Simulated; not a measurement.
# FGeH3O2: single points with varied inputs

How do the results and run time of FGeH3O2 respond when the settings are drawn wide?

Program: an electronic-structure code, Gaussian basis. Level of theory: the settings change from run to run. These are calculated values, not measurements.

### 1 The geometry

The geometry comes from an earlier relaxation with PBE0-D4 in a triple-zeta def2 set; it is a stationary point, not always the lowest conformer.

SMILES `[OH][GeH]([OH])[F]`, 7 atoms, charge 0, spin multiplicity 1.

Atoms are counted from 1 here; the program's logs count them from 0.

Bond lengths: O1–Ge2 1.758 Å, O1–H5 0.961 Å, Ge2–O3 1.748 Å, Ge2–F4 1.736 Å, Ge2–H6 1.522 Å, O3–H7 0.961 Å. Angles: Ge2–O1–H5 112.4°, O1–Ge2–O3 108.4°, O1–Ge2–F4 104.7°, O1–Ge2–H6 116.0°, O3–Ge2–F4 110.1°, O3–Ge2–H6 108.9°, F4–Ge2–H6 108.5°, Ge2–O3–H7 112.8°.

### 2 CCSD(T)/x2c-TZVPPall

Set apart from the defaults: relativity set to none, the search for lower states set to full.

Input file in.yaml:

```yaml
crystal:
  periodic: [false, false, false]
  atoms:
    - {symbol: O, position_ang: [-0.352859, 1.140346, -0.859305]}
    - {symbol: Ge, position_ang: [-0.107514, -0.026789, 0.432380]}
    - {symbol: O, position_ang: [1.518225, -0.656049, 0.307557]}
    - {symbol: F, position_ang: [-1.260287, -1.284458, 0.113190]}
    - {symbol: H, position_ang: [-1.209247, 1.041805, -1.283922]}
    - {symbol: H, position_ang: [-0.331411, 0.485846, 1.847486]}
    - {symbol: H, position_ang: [1.804393, -0.768701, -0.603087]}
basis:
  gaussian: {orbitals: x2c-TZVPPall}
hamiltonian: {xc: {name: HF}, pseudopotentials: {relativity: none}}
correlation: {method: ccsd_t}
scf: {lower_state_search: full}
```

Started as:

```bash
dft run in.yaml --threads 2 --pin off --events-out ev --progress --plain --max-ram 32768MiB --backend cuda --devices 0, --max-vram 18GiB
```

Standard output:

```text
Functional definition: HF
  name "HF"
  cite "Fock, Z. Phys. 61, 126 (1930) doi:10.1007/BF01340294"
  parent pbe
  exchange = exact_x
  correlation = 0
1170 factors; integrals over basis functions are off by at most 8.9e-4 eV
mean field evaluation 1: about -63041.4132 eV, gradient 5.4e1 eV
mean field evaluation 2: about -63041.5309 eV, gradient 5.4e1 eV
mean field evaluation 4: about -63046.3287 eV, gradient 3.0e0 eV
mean field evaluation 8: about -63046.3681 eV, gradient 2.9e-1 eV
mean field evaluation 16: about -63041.4139 eV, gradient 5.4e1 eV
mean field -63046.36835369 eV, -2316.9113026349 hartree, gradient 2.8e-6 eV, S^2 0.000000; 0 other end points of the search recorded, 0 dependent functions left out
12 core orbitals not correlated: weight in the atoms' cores, before any rotation towards them, 1.000 or more for the frozen orbitals, at most 0.000 for the correlated occupied ones
reference -63046.36835369 eV, -2316.9113026349 hartree; 18, 18 occupied and 153, 153 virtual orbitals, 1170 factors
second order -26.78068518 eV of doubles, -0.00000000 eV of singles
cycle   1  -26.11048843 eV  change    6.7e-1 eV  update   1.1e-1
cycle   2  -26.73741930 eV  change   -6.3e-1 eV  update   3.2e-2
cycle   3  -26.86766494 eV  change   -1.3e-1 eV  update   1.5e-2
cycle   4  -26.84926648 eV  change    1.8e-2 eV  update   3.4e-3
cycle   5  -26.84695267 eV  change    2.3e-3 eV  update   1.5e-3
cycle   6  -26.84814506 eV  change   -1.2e-3 eV  update   4.5e-4
cycle   7  -26.84798898 eV  change    1.6e-4 eV  update   1.5e-4
cycle   8  -26.84789157 eV  change    9.7e-5 eV  update   4.5e-5
cycle   9  -26.84789349 eV  change   -1.9e-6 eV  update   1.4e-5
perturbative correction -0.89618099 eV, -0.0329340438 hartree
WARN: the results are in doubt because the basis set is contracted for relativity, which is off
Total energy: -63074.11242817 eV, -2317.9308785662 hartree
In doubt: the basis set is contracted for relativity, which is off
```

It took 4.7 s on 1 × H100 (card shared with other runs) with 2 threads, shared host; peak host memory 0.78 GiB.

T1 0.012. The log holds a warning on this run.

### 3 B2PLYP/aug-cc-pVDZ

This run has a point charge of -1.00 e beside it.

in.yaml: that of step 2 with these lines changed.

```diff
@@ -11,5 +11,3 @@
 basis:
-  gaussian: {orbitals: x2c-TZVPPall}
-hamiltonian: {xc: {name: HF}, pseudopotentials: {relativity: none}}
-correlation: {method: ccsd_t}
-scf: {lower_state_search: full}
+  gaussian: {orbitals: aug-cc-pVDZ, point_charges: [{charge: -1.00, position_ang: [5.483, -0.522, -0.342]}]}
+hamiltonian: {xc: {name: B2PLYP}}
```

Started as:

```bash
dft run in.yaml --threads 2 --pin off --events-out ev --progress --plain --max-ram 32768MiB --backend cpu
```

Standard output:

```text
Functional definition: B2PLYP
  name "B2PLYP"
  cite "Grimme, J. Chem. Phys. 124, 034108 (2006) doi:10.1063/1.2148954"
  cite "Becke, Phys. Rev. A 38, 3098 (1988) doi:10.1103/PhysRevA.38.3098"
  cite "Lee, Yang & Parr, Phys. Rev. B 37, 785 (1988) doi:10.1103/PhysRevB.37.785"
  parameter a = 0.53
  parameter c = 0.27
  exchange = (1 - a)*b88_x + a*exact_x
  correlation = (1 - c)*lyp_c + c*(mp2_os + mp2_ss)
1306 factors; integrals over basis functions are off by at most 7.9e-4 eV
mean field evaluation 1: about -63350.6168 eV, gradient 6.7e1 eV
mean field evaluation 2: about -63350.7020 eV, gradient 6.7e1 eV
mean field evaluation 4: about -63358.0754 eV, gradient 3.5e0 eV
mean field evaluation 8: about -63358.1054 eV, gradient 2.1e-1 eV
mean field evaluation 16: about -63358.1055 eV, gradient 4.5e-5 eV
mean field -63358.10553164 eV, -2328.3674326214 hartree, gradient 3.5e-6 eV, S^2 0.000000; 0 other end points of the search recorded, 0 dependent functions left out
12 core orbitals not correlated: weight in the atoms' cores, before any rotation towards them, 1.000 or more for the frozen orbitals, at most 0.000 for the correlated occupied ones
reference -63358.10570934 eV, -2328.3674391517 hartree; 18, 18 occupied and 102, 102 virtual orbitals, 1306 factors
second order -24.68396047 eV of doubles, -0.00000000 eV of singles
Total energy: -63364.77037867 eV, -2328.6123612320 hartree
```

Wall time 6.5 s (2 threads, shared host).

### 4 MP2/def2-mTZVP

This run has atoms shaken by 0.08 Å, density fitting with cc-pVTZ-jkfit, finite nuclei.

Input file in.yaml:

```yaml
crystal:
  periodic: [false, false, false]
  atoms:
    - {symbol: O, position_ang: [-0.408433, 1.225410, -0.831899]}
    - {symbol: Ge, position_ang: [-0.042449, -0.038707, 0.461336]}
    - {symbol: O, position_ang: [1.532109, -0.709942, 0.380809]}
    - {symbol: F, position_ang: [-1.177162, -1.263185, 0.289441]}
    - {symbol: H, position_ang: [-1.157211, 1.105986, -1.301947]}
    - {symbol: H, position_ang: [-0.314188, 0.553763, 1.872517]}
    - {symbol: H, position_ang: [1.833999, -0.758794, -0.519767]}
basis:
  gaussian: {orbitals: def2-mTZVP, fitting: {mean_field: cc-pVTZ-jkfit}, nuclear_model: gaussian}
hamiltonian: {xc: {name: HF}}
correlation: {method: mp2}
output: {forces: true}
```

The command is unchanged.

Standard output:

```text
Functional definition: HF
  name "HF"
  cite "Fock, Z. Phys. 61, 126 (1930) doi:10.1007/BF01340294"
  parent pbe
  exchange = exact_x
  correlation = 0
534 factors; integrals over basis functions are off by at most 1.6e-1 eV
mean field evaluation 1: about -63301.1348 eV, gradient 5.4e1 eV
mean field evaluation 2: about -63304.0225 eV, gradient 3.7e1 eV
mean field evaluation 4: about -63305.9101 eV, gradient 1.2e0 eV
mean field -63305.91401467 eV, -2326.4494297493 hartree, gradient 1.3e-6 eV, S^2 0.000000; 0 other end points of the search recorded, 0 dependent functions left out
12 core orbitals not correlated: weight in the atoms' cores, before any rotation towards them, 1.000 or more for the frozen orbitals, at most 0.000 for the correlated occupied ones
reference -63305.91401467 eV, -2326.4494297493 hartree; 18, 18 occupied and 82, 82 virtual orbitals, 534 factors
second order -21.91628821 eV of doubles, -0.00000000 eV of singles
the calculation of the forces begins
mean field evaluation 8: about -63305.9140 eV, gradient 1.3e-6 eV
Total energy: -63327.83030288 eV, -2327.2548384856 hartree
Atom 0 at    -0.408433     1.225410    -0.831899 Å, force     5.172735    -0.396609     3.796886 eV/Å
Atom 1 at    -0.042449    -0.038707     0.461336 Å, force    -1.048699     3.386102     0.446527 eV/Å
Atom 2 at     1.532109    -0.709942     0.380809 Å, force     0.692188    -0.141530     0.507096 eV/Å
Atom 3 at    -1.177162    -1.263185     0.289441 Å, force    -1.368226    -1.551218    -0.479515 eV/Å
Atom 4 at    -1.157211     1.105986    -1.301947 Å, force    -4.448825    -0.926547    -2.674585 eV/Å
Atom 5 at    -0.314188     0.553763     1.872517 Å, force     0.323755    -0.158596    -0.553077 eV/Å
Atom 6 at     1.833999    -0.758794    -0.519767 Å, force     0.677072    -0.211601    -1.043331 eV/Å
Dipole moment:     0.029308     0.085844    -0.174155 e Å
```

Wall time 2.7 s (2 threads, shared host).

Largest force 6.429 eV/Å, dipole 0.94 D.

### 5 PBEsol/def2-TZVPP

Options: unrestricted orbitals, high accuracy.

Input file in.yaml:

```yaml
crystal:
  periodic: [false, false, false]
  atoms:
    - {symbol: O, position_ang: [-0.352859, 1.140346, -0.859305]}
    - {symbol: Ge, position_ang: [-0.107514, -0.026789, 0.432380]}
    - {symbol: O, position_ang: [1.518225, -0.656049, 0.307557]}
    - {symbol: F, position_ang: [-1.260287, -1.284458, 0.113190]}
    - {symbol: H, position_ang: [-1.209247, 1.041805, -1.283922]}
    - {symbol: H, position_ang: [-0.331411, 0.485846, 1.847486]}
    - {symbol: H, position_ang: [1.804393, -0.768701, -0.603087]}
basis:
  gaussian: {orbitals: def2-TZVPP}
magnetization: {spin_polarized: true, initial_magnetization: 0}
hamiltonian: {xc: {name: PBEsol}}
accuracy: high
output: {forces: true}
```

Same command.

Standard output:

```text
Functional definition: PBEsol
  name "PBEsol"
  cite "Perdew et al., Phys. Rev. Lett. 100, 136406 (2008) doi:10.1103/PhysRevLett.100.136406"
  cite "Perdew, Burke & Ernzerhof, Phys. Rev. Lett. 77, 3865 (1996) doi:10.1103/PhysRevLett.77.3865"
  parent pbesol
  exchange = pbesol_x
  correlation = pbesol_c
3085 factors; integrals over basis functions are off by at most 1.1e-8 eV
mean field evaluation 1: about -63293.6342 eV, gradient 6.5e1 eV
mean field evaluation 2: about -63233.9369 eV, gradient 1.4e2 eV
mean field evaluation 4: about -63305.4216 eV, gradient 1.5e1 eV
mean field evaluation 8: about -63306.0460 eV, gradient 4.2e-1 eV
mean field evaluation 16: about -63306.0467 eV, gradient 3.6e-5 eV
mean field -63306.04669132 eV, -2326.4543055265 hartree, gradient 5.4e-8 eV, S^2 0.000000; 0 other end points of the search recorded, 0 dependent functions left out
the calculation of the forces begins
reference -63306.04669452 eV, -2326.4543056439 hartree; 30, 30 occupied and 153, 153 virtual orbitals, 3085 factors
Total energy: -63306.04669452 eV, -2326.4543056439 hartree
Atom 0 at    -0.352859     1.140346    -0.859305 Å, force     0.500650     0.301239     0.014521 eV/Å
Atom 1 at    -0.107514    -0.026789     0.432380 Å, force    -0.024639     0.092929     0.067640 eV/Å
Atom 2 at     1.518225    -0.656049     0.307557 Å, force     0.143624    -0.027458     0.567213 eV/Å
Atom 3 at    -1.260287    -1.284458     0.113190 Å, force    -0.250128    -0.267527    -0.048297 eV/Å
Atom 4 at    -1.209247     1.041805    -1.283922 Å, force    -0.502924    -0.088794    -0.220698 eV/Å
Atom 5 at    -0.331411     0.485846     1.847486 Å, force     0.002480     0.043349     0.160983 eV/Å
Atom 6 at     1.804393    -0.768701    -0.603087 Å, force     0.130938    -0.053737    -0.541361 eV/Å
Dipole moment:    -0.075508     0.175260    -0.122723 e Å
```

Wall time 17 s (2 threads, shared host); peak memory 0.81 GiB.

Largest force 0.586 eV/Å, dipole 1.09 D, ⟨S²⟩ 0.000.

### 6 PBEsol/def2-TZVPP

This run has atoms shaken by 0.03 Å, finite nuclei, high accuracy, the search for lower states set to full.

Input file in.yaml:

```yaml
crystal:
  periodic: [false, false, false]
  atoms:
    - {symbol: O, position_ang: [-0.317596, 1.165144, -0.876148]}
    - {symbol: Ge, position_ang: [-0.066822, -0.030976, 0.434123]}
    - {symbol: O, position_ang: [1.527061, -0.630650, 0.315913]}
    - {symbol: F, position_ang: [-1.241667, -1.332327, 0.101680]}
    - {symbol: H, position_ang: [-1.256939, 1.088156, -1.271412]}
    - {symbol: H, position_ang: [-0.351153, 0.510720, 1.864008]}
    - {symbol: H, position_ang: [1.791326, -0.772035, -0.630791]}
basis:
  gaussian: {orbitals: def2-TZVPP, nuclear_model: gaussian}
hamiltonian: {xc: {name: PBEsol}}
accuracy: high
scf: {lower_state_search: full}
output: {forces: true}
```

Same command.

Standard output:

```text
Functional definition: PBEsol
  name "PBEsol"
  cite "Perdew et al., Phys. Rev. Lett. 100, 136406 (2008) doi:10.1103/PhysRevLett.100.136406"
  cite "Perdew, Burke & Ernzerhof, Phys. Rev. Lett. 77, 3865 (1996) doi:10.1103/PhysRevLett.77.3865"
  parent pbesol
  exchange = pbesol_x
  correlation = pbesol_c
3084 factors; integrals over basis functions are off by at most 1.4e-8 eV
mean field evaluation 1: about -63293.5539 eV, gradient 9.1e1 eV
mean field evaluation 2: about -63293.5484 eV, gradient 9.1e1 eV
mean field evaluation 4: about -63304.6717 eV, gradient 2.2e1 eV
mean field evaluation 8: about -63305.6940 eV, gradient 6.4e-1 eV
mean field evaluation 16: about -63305.6937 eV, gradient 4.1e-5 eV
mean field -63305.69372142 eV, -2326.4413341219 hartree, gradient 5.7e-8 eV, S^2 0.000000; 0 other end points of the search recorded, 0 dependent functions left out
the calculation of the forces begins
reference -63305.69372464 eV, -2326.4413342401 hartree; 30, 30 occupied and 153, 153 virtual orbitals, 3084 factors
Total energy: -63305.69372464 eV, -2326.4413342401 hartree
Atom 0 at    -0.317596     1.165144    -0.876148 Å, force    -1.713650    -0.434264    -0.510818 eV/Å
Atom 1 at    -0.066822    -0.030976     0.434123 Å, force    -2.208178     0.475045    -0.057734 eV/Å
Atom 2 at     1.527061    -0.630650     0.315913 Å, force     1.626052    -0.633810    -0.985577 eV/Å
Atom 3 at    -1.241667    -1.332327     0.101680 Å, force     0.513351     0.587095     0.144855 eV/Å
Atom 4 at    -1.256939     1.088156    -1.271412 Å, force     1.857555     0.075428     0.854321 eV/Å
Atom 5 at    -0.351153     0.510720     1.864008 Å, force     0.118292    -0.188261    -0.321124 eV/Å
Atom 6 at     1.791326    -0.772035    -0.630791 Å, force    -0.193423     0.118767     0.876078 eV/Å
Dipole moment:    -0.019736     0.175752    -0.106388 e Å
```

Run time: 14 s. Hardware: 2 threads, shared host; peak memory 0.73 GiB.

Largest force 2.259 eV/Å, dipole 0.99 D.

### 7 wB97M-V/ANO-RCC-VTZP

This run has unrestricted orbitals, atoms shaken by 0.15 Å.

Input file in.yaml:

```yaml
crystal:
  periodic: [false, false, false]
  atoms:
    - {symbol: O, position_ang: [-0.322589, 1.359387, -0.686512]}
    - {symbol: Ge, position_ang: [0.027764, -0.449791, 0.502070]}
    - {symbol: O, position_ang: [1.302515, -0.688800, 0.316268]}
    - {symbol: F, position_ang: [-1.304614, -1.059440, 0.002453]}
    - {symbol: H, position_ang: [-1.084303, 0.646130, -1.195559]}
    - {symbol: H, position_ang: [-0.198443, 0.687399, 2.122182]}
    - {symbol: H, position_ang: [1.965770, -0.878999, -0.597779]}
basis:
  gaussian: {orbitals: ANO-RCC-VTZP}
magnetization: {spin_polarized: true, initial_magnetization: 0}
hamiltonian: {xc: {name: wB97M-V}}
output: {forces: true}
```

The command is unchanged.

Standard output:

```text
Functional definition: wB97M-V
  name "wB97M-V"
  cite "Mardirossian & Head-Gordon, J. Chem. Phys. 144, 214110 (2016) doi:10.1063/1.4952647"
  cite "Becke, J. Chem. Phys. 107, 8554 (1997) doi:10.1063/1.475007"
  cite "Vydrov & Van Voorhis, J. Chem. Phys. 133, 244103 (2010) doi:10.1063/1.3521275"
  # Of w^i u^j: cxij and so on, Table III.
  parameter omega = 0.3/bohr
  parameter cx = 0.15
  parameter cx01 = 1.007
  parameter cx10 = 0.259
  parameter css00 = 0.443
  parameter css04 = -1.437
  parameter css10 = -4.535
  parameter css20 = -3.390
  parameter css43 = 4.278
  parameter cos00 = 1.000
  parameter cos10 = 1.358
  parameter cos20 = 2.924
  parameter cos21 = -8.812
  parameter cos60 = -1.390
  parameter cos61 = 9.142
  parameter b = 6.0
  parameter c = 0.01
  gx(w, u) = 1 - cx + cx01*u + cx10*w
  gss(w, u) = css00 + css04*u^4 + css10*w + css20*w^2 + css43*w^4*u^3
  gos(w, u) = cos00 + cos10*w + (cos20 + cos21*u)*w^2 + (cos60 + cos61*u)*w^6
  exchange = spin_sum(e_x_unif_sr(omega)*gx(b97_w, b97_u_x)) + cx*exact_x_sr(omega) + exact_x_lr(omega)
  correlation = spin_sum(e_c_pw_mod_same_spin*gss(b97_w, b97_u_same))
      + integral(e_c_pw_mod_opposite_spin*gos(b97_w_opposite, b97_u_opposite)) + vv10(b, c)
1293 factors; their error is unknown
299 factors; integrals over basis functions are off by at most 2.0e-5 eV
mean field evaluation 1: about -63954.4473 eV, gradient 5.5e1 eV
mean field evaluation 2: about -63941.8079 eV, gradient 8.0e1 eV
mean field evaluation 4: about -63964.3545 eV, gradient 3.4e0 eV
mean field evaluation 8: about -63964.4063 eV, gradient 1.2e-1 eV
mean field evaluation 16: about -63964.5376 eV, gradient 3.8e-3 eV
mean field -63964.53758255 eV, -2350.6533994378 hartree, gradient 3.2e-5 eV, S^2 0.000000; 0 other end points of the search recorded, 0 dependent functions left out
the calculation of the forces begins
reference -63964.53766548 eV, -2350.6534024856 hartree; 30, 30 occupied and 145, 145 virtual orbitals, 1293 factors
Total energy: -63964.53766548 eV, -2350.6534024856 hartree
Relativity: scalar
Atom 0 at    -0.322589     1.359387    -0.686512 Å, force    -2.876144    -6.326831    -0.845880 eV/Å
Atom 1 at     0.027764    -0.449791     0.502070 Å, force   -34.931489    18.597831    10.222424 eV/Å
Atom 2 at     1.302515    -0.688800     0.316268 Å, force    44.289712   -10.079961   -10.762349 eV/Å
Atom 3 at    -1.304614    -1.059440     0.002453 Å, force    -6.915057    -4.592669    -2.439652 eV/Å
Atom 4 at    -1.084303     0.646130    -1.195559 Å, force     3.141816     3.966537     1.718063 eV/Å
Atom 5 at    -0.198443     0.687399     2.122182 Å, force     0.213882    -2.460491    -2.250517 eV/Å
Atom 6 at     1.965770    -0.878999    -0.597779 Å, force    -2.922719     0.895584     4.357911 eV/Å
Dipole moment:     0.610776    -1.106721    -0.004611 e Å
```

It took 39 s on 2 threads, shared host; peak memory 0.96 GiB.

Largest force 46.680 eV/Å, dipole 6.07 D, ⟨S²⟩ 0.000.

### 8 revPBE/aug-cc-pVTZ

This run has a grid of angular degree 23, D4 dispersion, the search for lower states set to full.

Input file in.yaml:

```yaml
crystal:
  periodic: [false, false, false]
  atoms:
    - {symbol: O, position_ang: [-0.352859, 1.140346, -0.859305]}
    - {symbol: Ge, position_ang: [-0.107514, -0.026789, 0.432380]}
    - {symbol: O, position_ang: [1.518225, -0.656049, 0.307557]}
    - {symbol: F, position_ang: [-1.260287, -1.284458, 0.113190]}
    - {symbol: H, position_ang: [-1.209247, 1.041805, -1.283922]}
    - {symbol: H, position_ang: [-0.331411, 0.485846, 1.847486]}
    - {symbol: H, position_ang: [1.804393, -0.768701, -0.603087]}
basis:
  gaussian: {orbitals: aug-cc-pVTZ, final_grid: {core_spheres: 8, valence_spheres: 7, degree: 23}}
hamiltonian: {xc: {name: revPBE}, dispersion: d4}
scf: {lower_state_search: full}
output: {forces: true}
```

Same command.

Standard output:

```text
Functional definition: revPBE
  name "revPBE"
  cite "Zhang & Yang, Phys. Rev. Lett. 80, 890 (1998) doi:10.1103/PhysRevLett.80.890"
  cite "Perdew, Burke & Ernzerhof, Phys. Rev. Lett. 77, 3865 (1996) doi:10.1103/PhysRevLett.77.3865"
  parameter kappa = 1.245
  parameter beta = 0.06672455060314922
  exchange = pbe_x(kappa = kappa, mu = beta*pi^2/3)
  correlation = pbe_c(beta = beta)
1271 factors; their error is unknown
mean field evaluation 1: about -63364.2444 eV, gradient 9.6e1 eV
mean field evaluation 2: about -63291.4883 eV, gradient 2.1e2 eV
mean field evaluation 4: about -63377.0279 eV, gradient 2.5e1 eV
mean field evaluation 8: about -63377.8876 eV, gradient 9.9e-2 eV
mean field evaluation 16: about -63377.8623 eV, gradient 3.2e-5 eV
mean field -63377.86226397 eV, -2329.0934791430 hartree, gradient 3.2e-5 eV, S^2 0.000000; 0 other end points of the search recorded, 0 dependent functions left out
the calculation of the forces begins
reference -63377.86232508 eV, -2329.0934813887 hartree; 30, 30 occupied and 236, 236 virtual orbitals, 1271 factors
Total energy: -63378.20215095 eV, -2329.1059697590 hartree
Atom 0 at    -0.352859     1.140346    -0.859305 Å, force     0.354341     0.603362    -0.348714 eV/Å
Atom 1 at    -0.107514    -0.026789     0.432380 Å, force    -0.080188     0.279391     0.496666 eV/Å
Atom 2 at     1.518225    -0.656049     0.307557 Å, force     0.603709    -0.196091     0.449679 eV/Å
Atom 3 at    -1.260287    -1.284458     0.113190 Å, force    -0.582759    -0.647964    -0.122433 eV/Å
Atom 4 at    -1.209247     1.041805    -1.283922 Å, force    -0.441638    -0.040937    -0.213578 eV/Å
Atom 5 at    -0.331411     0.485846     1.847486 Å, force    -0.005074     0.070200     0.208865 eV/Å
Atom 6 at     1.804393    -0.768701    -0.603087 Å, force     0.151610    -0.067961    -0.470484 eV/Å
Dipole moment:    -0.070102     0.177676    -0.102443 e Å
```

It took 5 s on 2 threads, shared host; peak memory 0.48 GiB.

Largest force 0.880 eV/Å, dipole 1.04 D.

[end of part 1 of 2]

Hardware used for the timed runs behind this: 2 threads (processor not recorded), plus one NVIDIA H100 GPU for one of the runs. Some GPUs were shared, and the program was a development build.
